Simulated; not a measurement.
# RuCH₂+ (doublet): one geometry, many settings at a displaced geometry (v2), part 2 of 2

Gaussian basis; the settings change from run to run. The steps go on from the part before.

## Step 4: BCCD(T) on ROHF/def2-SVP

Contents of in.yaml:

```yaml
crystal:
  periodic: [false, false, false]
  atoms:
    - {symbol: Ru, position_ang: [0.018023, 0.000031, 0.225157]}
    - {symbol: C, position_ang: [-0.146851, 0.008405, -1.541455]}
    - {symbol: H, position_ang: [-0.070231, -0.967474, -2.113738]}
    - {symbol: H, position_ang: [0.012878, 0.864167, -2.095524]}
basis:
  gaussian: {orbitals: def2-SVP}
total_charge: 1
magnetization: {spin_polarized: false, initial_magnetization: 1}
correlation: {method: bccd_t, electrons: outside_noble_gas}
accuracy: high
```

Started as:

```
dft run in.yaml --threads 1 --pin off --events-out ev --progress --plain --max-ram 2393MiB
```

The program printed:

```text
Functional definition: HF
  name "HF"
  cite "Fock, Z. Phys. 61, 126 (1930) doi:10.1007/BF01340294"
  parent pbe
  exchange = exact_x
  correlation = 0
1191 factors; integrals over basis functions are off by at most 3.3e-9 eV
mean field evaluation 1: about -3604.5713 eV, gradient 4.7e1 eV
mean field evaluation 2: about -3604.6809 eV, gradient 4.7e1 eV
mean field evaluation 4: about -3610.5926 eV, gradient 8.4e0 eV
mean field evaluation 8: about -3610.8259 eV, gradient 1.3e0 eV
mean field evaluation 16: about -3611.6699 eV, gradient 4.8e0 eV
mean field evaluation 32: about -3598.0961 eV, gradient 4.4e1 eV
mean field evaluation 64: about -3610.8661 eV, gradient 6.7e-1 eV
mean field evaluation 96: about -3610.8290 eV, gradient 1.8e-4 eV
mean field evaluation 128: about -3611.7241 eV, gradient 1.1e-1 eV
mean field evaluation 160: about -3611.7342 eV, gradient 4.5e-2 eV
mean field evaluation 192: about -3610.2620 eV, gradient 2.4e0 eV
mean field evaluation 224: about -3611.7427 eV, gradient 2.8e-3 eV
mean field evaluation 256: about -3603.9066 eV, gradient 3.1e1 eV
mean field evaluation 288: about -3609.8097 eV, gradient 1.0e0 eV
mean field evaluation 320: about -3605.8480 eV, gradient 2.1e1 eV
mean field evaluation 352: about -3609.2807 eV, gradient 4.4e-4 eV
mean field evaluation 384: about -3609.4027 eV, gradient 6.5e0 eV
mean field evaluation 416: about -3608.9740 eV, gradient 1.1e-1 eV
mean field evaluation 448: about -3609.5570 eV, gradient 3.2e-1 eV
mean field evaluation 480: about -3609.6543 eV, gradient 1.3e0 eV
mean field evaluation 512: about -3609.8557 eV, gradient 1.2e0 eV
mean field evaluation 544: about -3609.9044 eV, gradient 3.9e-1 eV
mean field evaluation 576: about -3611.7250 eV, gradient 3.3e-2 eV
mean field evaluation 608: about -3610.3630 eV, gradient 1.3e0 eV
mean field evaluation 640: about -3610.7869 eV, gradient 9.9e-1 eV
mean field evaluation 672: about -3610.8290 eV, gradient 1.6e-3 eV
mean field evaluation 704: about -3609.5251 eV, gradient 2.0e0 eV
mean field evaluation 736: about -3609.5658 eV, gradient 3.1e-1 eV
mean field evaluation 768: about -3609.5487 eV, gradient 4.7e-1 eV
mean field evaluation 800: about -3604.1091 eV, gradient 2.9e1 eV
mean field evaluation 832: about -3610.4158 eV, gradient 2.2e-1 eV
mean field evaluation 864: about -3610.2568 eV, gradient 6.6e-1 eV
mean field -3611.74273310 eV, -132.7290973143 hartree, gradient 8.5e-8 eV, S^2 0.750000; 22 other end points of the search recorded, 0 dependent functions left out
mean field evaluation 896: about -3612.5713 eV, gradient 3.0e-4 eV
mean field evaluation 928: about -3553.5458 eV, gradient 9.7e1 eV
mean field evaluation 960: about -3611.2089 eV, gradient 2.3e-1 eV
mean field evaluation 992: about -3612.4590 eV, gradient 1.3e0 eV
mean field evaluation 1024: about -3610.9062 eV, gradient 1.2e0 eV
mean field evaluation 1056: about -3610.9056 eV, gradient 4.2e-1 eV
mean field evaluation 1088: about -3605.6241 eV, gradient 2.2e1 eV
mean field evaluation 1120: about -3612.4488 eV, gradient 5.7e-1 eV
mean field evaluation 1152: about -3612.1947 eV, gradient 1.6e0 eV
mean field evaluation 1184: about -3612.4364 eV, gradient 2.1e0 eV
mean field evaluation 1216: about -3607.6322 eV, gradient 2.4e1 eV
mean field evaluation 1248: about -3610.3284 eV, gradient 2.5e0 eV
mean field evaluation 1280: about -3612.2286 eV, gradient 3.3e-1 eV
determinant -3611.74273310 eV, -132.7290973143 hartree, with singles and doubles -3620.88216016 eV, -133.0649650637 hartree
determinant -3611.72504756 eV, -132.7284473826 hartree, with singles and doubles -3620.85698836 eV, -133.0640400171 hartree
determinant -3610.82903230 eV, -132.6955194293 hartree, with singles and doubles -3620.28502720 eV, -133.0430208322 hartree
determinant -3610.42519474 eV, -132.6806786728 hartree, with singles and doubles -3619.13480517 eV, -133.0007509521 hartree
determinant -3610.36690056 eV, -132.6785364008 hartree, with singles and doubles -3619.08319060 eV, -132.9988541520 hartree
determinant -3609.78813917 eV, -132.6572673124 hartree, with singles and doubles -3618.13929767 eV, -132.9641667266 hartree
determinant -3609.28074410 eV, -132.6386208874 hartree, with singles and doubles -3617.94459028 eV, -132.9570113617 hartree
determinant -3608.97483321 eV, -132.6273788694 hartree, with singles and doubles -3617.68841439 eV, -132.9475970715 hartree
determinant -3611.74273310 eV, -132.7290973143 hartree, with singles and doubles -3620.89047635 eV, -133.0652706783 hartree
determinant -3611.72504756 eV, -132.7284473826 hartree, with singles and doubles -3620.86581323 eV, -133.0643643253 hartree
unrestricted determinant -3612.57127812 eV, -132.7595457821 hartree, S^2 1.8003
5 core orbitals not correlated: weight in the atoms' cores, before any rotation towards them, 0.998 or more for the frozen orbitals, at most 0.001 for the correlated occupied ones
reference -3611.74273310 eV, -132.7290973143 hartree; 7, 6 occupied and 43, 44 virtual orbitals, 1191 factors
second order -8.59329412 eV of doubles, -0.00825624 eV of singles
cycle   1  -9.02349423 eV  change    1.2e-1 eV  update   3.5e-2
cycle   2  -9.09972628 eV  change   -7.6e-2 eV  update   1.5e-2
cycle   3  -9.10540117 eV  change   -5.7e-3 eV  update   6.8e-3
cycle   4  -9.09734215 eV  change    8.1e-3 eV  update   5.1e-3
cycle   5  -9.10096393 eV  change   -3.6e-3 eV  update   3.5e-3
cycle   6  -9.10135987 eV  change   -4.0e-4 eV  update   2.0e-3
cycle   7  -9.10036481 eV  change    1.0e-3 eV  update   1.0e-3
cycle   8  -9.10023157 eV  change    1.3e-4 eV  update   6.4e-4
cycle   9  -9.10034094 eV  change   -1.1e-4 eV  update   4.7e-4
cycle  10  -9.10029246 eV  change    4.8e-5 eV  update   4.0e-4
cycle  11  -9.10036530 eV  change   -7.3e-5 eV  update   3.7e-4
cycle  12  -9.10019506 eV  change    1.7e-4 eV  update   3.5e-4
cycle  13  -9.10022856 eV  change   -3.4e-5 eV  update   3.4e-4
cycle  14  -9.10018041 eV  change    4.8e-5 eV  update   3.1e-4
cycle  15  -9.10030635 eV  change   -1.3e-4 eV  update   3.1e-4
cycle  16  -9.10083469 eV  change   -5.3e-4 eV  update   2.8e-4
cycle  17  -9.10055233 eV  change    2.8e-4 eV  update   1.8e-4
cycle  18  -9.10030968 eV  change    2.4e-4 eV  update   1.5e-4
cycle  19  -9.10052252 eV  change   -2.1e-4 eV  update   1.1e-4
cycle  20  -9.10047060 eV  change    5.2e-5 eV  update   8.5e-5
cycle  21  -9.10054837 eV  change   -7.8e-5 eV  update   7.1e-5
cycle  22  -9.10047428 eV  change    7.4e-5 eV  update   6.0e-5
cycle  23  -9.10041079 eV  change    6.3e-5 eV  update   5.0e-5
cycle  24  -9.10046006 eV  change   -4.9e-5 eV  update   4.0e-5
cycle  25  -9.10051770 eV  change   -5.8e-5 eV  update   3.0e-5
cycle  26  -9.10048003 eV  change    3.8e-5 eV  update   2.2e-5
cycle  27  -9.10048417 eV  change   -4.1e-6 eV  update   1.5e-5
cycle  28  -9.10047139 eV  change    1.3e-5 eV  update   1.2e-5
cycle  29  -9.10047691 eV  change   -5.5e-6 eV  update   9.6e-6
cycle  30  -9.10047538 eV  change    1.5e-6 eV  update   8.3e-6
cycle  31  -9.10047664 eV  change   -1.3e-6 eV  update   7.5e-6
cycle  32  -9.10047864 eV  change   -2.0e-6 eV  update   6.8e-6
cycle  33  -9.10047836 eV  change    2.8e-7 eV  update   6.2e-6
cycle  34  -9.10048055 eV  change   -2.2e-6 eV  update   5.9e-6
cycle  35  -9.10048001 eV  change    5.4e-7 eV  update   5.4e-6
cycle  36  -9.10047931 eV  change    7.0e-7 eV  update   4.9e-6
cycle  37  -9.10047785 eV  change    1.5e-6 eV  update   4.4e-6
cycle  38  -9.10047813 eV  change   -2.8e-7 eV  update   4.1e-6
cycle  39  -9.10047731 eV  change    8.2e-7 eV  update   3.9e-6
cycle  40  -9.10047873 eV  change   -1.4e-6 eV  update   3.7e-6
cycle  41  -9.10047836 eV  change    3.7e-7 eV  update   3.5e-6
cycle  42  -9.10047844 eV  change   -7.7e-8 eV  update   3.2e-6
cycle  43  -9.10047897 eV  change   -5.3e-7 eV  update   3.1e-6
cycle  44  -9.10047848 eV  change    5.0e-7 eV  update   2.9e-6
cycle  45  -9.10047862 eV  change   -1.4e-7 eV  update   2.7e-6
cycle  46  -9.10047877 eV  change   -1.5e-7 eV  update   2.5e-6
cycle  47  -9.10047868 eV  change    8.8e-8 eV  update   2.4e-6
cycle  48  -9.10047841 eV  change    2.7e-7 eV  update   2.2e-6
cycle  49  -9.10047893 eV  change   -5.2e-7 eV  update   2.0e-6
cycle  50  -9.10047841 eV  change    5.2e-7 eV  update   1.8e-6
cycle  51  -9.10047876 eV  change   -3.6e-7 eV  update   1.6e-6
cycle  52  -9.10047881 eV  change   -4.7e-8 eV  update   1.5e-6
cycle  53  -9.10047867 eV  change    1.4e-7 eV  update   1.5e-6
cycle  54  -9.10047880 eV  change   -1.3e-7 eV  update   1.4e-6
cycle  55  -9.10047875 eV  change    5.0e-8 eV  update   1.2e-6
cycle  56  -9.10047853 eV  change    2.2e-7 eV  update   1.1e-6
cycle  57  -9.10047858 eV  change   -4.7e-8 eV  update   1.0e-6
cycle  58  -9.10047865 eV  change   -7.8e-8 eV  update   9.5e-7
cycle  59  -9.10047846 eV  change    1.9e-7 eV  update   8.9e-7
cycle  60  -9.10047872 eV  change   -2.6e-7 eV  update   8.5e-7
cycle  61  -9.10047862 eV  change    1.0e-7 eV  update   7.9e-7
cycle  62  -9.10047868 eV  change   -5.2e-8 eV  update   7.1e-7
cycle  63  -9.10047881 eV  change   -1.4e-7 eV  update   6.4e-7
cycle  64  -9.10047880 eV  change    1.3e-8 eV  update   5.7e-7
cycle  65  -9.10047875 eV  change    4.5e-8 eV  update   5.1e-7
cycle  66  -9.10047879 eV  change   -3.4e-8 eV  update   4.7e-7
cycle  67  -9.10047873 eV  change    5.9e-8 eV  update   4.5e-7
cycle  68  -9.10047868 eV  change    4.8e-8 eV  update   4.3e-7
cycle  69  -9.10047877 eV  change   -8.6e-8 eV  update   4.1e-7
cycle  70  -9.10047867 eV  change    9.7e-8 eV  update   4.0e-7
cycle  71  -9.10047875 eV  change   -8.2e-8 eV  update   3.7e-7
cycle  72  -9.10047875 eV  change    5.1e-9 eV  update   3.3e-7
cycle  73  -9.10047871 eV  change    3.9e-8 eV  update   3.0e-7
cycle  74  -9.10047871 eV  change   6.3e-10 eV  update   2.7e-7
cycle  75  -9.10047875 eV  change   -3.9e-8 eV  update   2.4e-7
cycle  76  -9.10047872 eV  change    2.5e-8 eV  update   2.1e-7
cycle  77  -9.10047876 eV  change   -4.1e-8 eV  update   1.8e-7
cycle  78  -9.10047878 eV  change   -1.7e-8 eV  update   1.5e-7
cycle  79  -9.10047873 eV  change    5.1e-8 eV  update   1.4e-7
cycle  80  -9.10047876 eV  change   -3.4e-8 eV  update   1.2e-7
cycle  81  -9.10047872 eV  change    4.0e-8 eV  update   1.1e-7
cycle  82  -9.10047872 eV  change    2.3e-9 eV  update   9.9e-8
cycle  83  -9.10047872 eV  change   -3.4e-9 eV  update   8.8e-8
cycle  84  -9.10047873 eV  change   -1.9e-9 eV  update   7.8e-8
cycle  85  -9.10047871 eV  change    1.3e-8 eV  update   6.9e-8
cycle  86  -9.10047873 eV  change   -1.3e-8 eV  update   6.0e-8
cycle  87  -9.10047872 eV  change    6.6e-9 eV  update   5.0e-8
cycle  88  -9.10047872 eV  change   5.0e-10 eV  update   4.2e-8
cycle  89  -9.10047874 eV  change   -1.7e-8 eV  update   3.7e-8
cycle  90  -9.10047873 eV  change    6.9e-9 eV  update   3.3e-8
cycle  91  -9.10047874 eV  change   -1.2e-8 eV  update   2.9e-8
cycle  92  -9.10047874 eV  change    2.3e-9 eV  update   2.6e-8
cycle  93  -9.10047874 eV  change    2.1e-9 eV  update   2.4e-8
cycle  94  -9.10047873 eV  change    3.3e-9 eV  update   2.2e-8
cycle  95  -9.10047874 eV  change   -1.3e-9 eV  update   2.0e-8
cycle  96  -9.10047873 eV  change    3.4e-9 eV  update   1.9e-8
cycle  97  -9.10047873 eV  change   -1.1e-9 eV  update   1.9e-8
cycle  98  -9.10047873 eV  change  -6.3e-10 eV  update   1.8e-8
cycle  99  -9.10047873 eV  change    4.2e-9 eV  update   1.7e-8
cycle 100  -9.10047873 eV  change   -4.6e-9 eV  update   1.5e-8
cycle 101  -9.10047873 eV  change    2.8e-9 eV  update   1.4e-8
cycle 102  -9.10047873 eV  change   -2.8e-9 eV  update   1.3e-8
cycle 103  -9.10047873 eV  change  -8.4e-10 eV  update   1.1e-8
cycle 104  -9.10047874 eV  change  -7.1e-10 eV  update   9.7e-9
cycle 105  -9.10047873 eV  change    1.9e-9 eV  update   8.5e-9
cycle 106  -9.10047873 eV  change  -3.7e-10 eV  update   7.8e-9
cycle 107  -9.10047873 eV  change    1.6e-9 eV  update   7.1e-9
cycle 108  -9.10047873 eV  change   5.8e-10 eV  update   6.5e-9
cycle 109  -9.10047873 eV  change  -9.7e-10 eV  update   6.0e-9
cycle 110  -9.10047873 eV  change    1.6e-9 eV  update   5.5e-9
cycle 111  -9.10047873 eV  change   -1.2e-9 eV  update   5.2e-9
cycle 112  -9.10047873 eV  change   4.4e-10 eV  update   4.8e-9
cycle 113  -9.10047873 eV  change  -6.0e-10 eV  update   4.2e-9
cycle 114  -9.10047873 eV  change  -1.7e-10 eV  update   3.6e-9
cycle 115  -9.10047873 eV  change  -7.6e-10 eV  update   3.2e-9
cycle 116  -9.10047873 eV  change   3.4e-10 eV  update   3.0e-9
cycle 117  -9.10047873 eV  change  -2.7e-10 eV  update   2.7e-9
cycle 118  -9.10047873 eV  change   2.4e-10 eV  update   2.4e-9
cycle 119  -9.10047873 eV  change   3.7e-10 eV  update   2.2e-9
cycle 120  -9.10047873 eV  change  -4.6e-10 eV  update   2.0e-9
cycle 121  -9.10047873 eV  change   5.5e-10 eV  update   1.9e-9
cycle 122  -9.10047873 eV  change  -1.6e-10 eV  update   1.8e-9
cycle 123  -9.10047873 eV  change   1.8e-10 eV  update   1.7e-9
cycle 124  -9.10047873 eV  change  -1.1e-10 eV  update   1.5e-9
perturbative correction -0.48838567 eV, -0.0179478424 hartree
Total energy: -3621.33159750 eV, -133.0814815816 hartree
```

Run time: 66 s. Hardware: 1 thread of Arm Neoverse V2, shared host; peak memory 0.37 GiB.

From the report: correlation -9.5889 eV; largest double amplitude 0.12.

## Step 5: All runs side by side

 † marks a result that the program doubts.

```csv
level,correlated,functions,energy (eV),time
CCSD on ROHF/def2-SVP †,outside noble gas,55,-3620.8904,24 s
BCCD/def2-SVP (on B3LYP orbitals) †,outside noble gas,55,-3620.8362,23 s
BCCD(T) on ROHF/def2-SVP,outside noble gas,55,-3621.3316,66 s
```

## Step 6: What came out

What follows sums up all 2 parts.

| quantity | value |
| --- | --- |
| runs | 3 |
| quickest | BCCD/def2-SVP (on B3LYP orbitals) †, 23 s |
| slowest | BCCD(T) on ROHF/def2-SVP, 66 s |

What this shows: Total energies in different bases, with other cores or another treatment of relativity can't be set against each other. BCCD(T) on ROHF/def2-SVP took 3 times as long as BCCD/def2-SVP (on B3LYP orbitals) †; the jobs differ in more than the method.
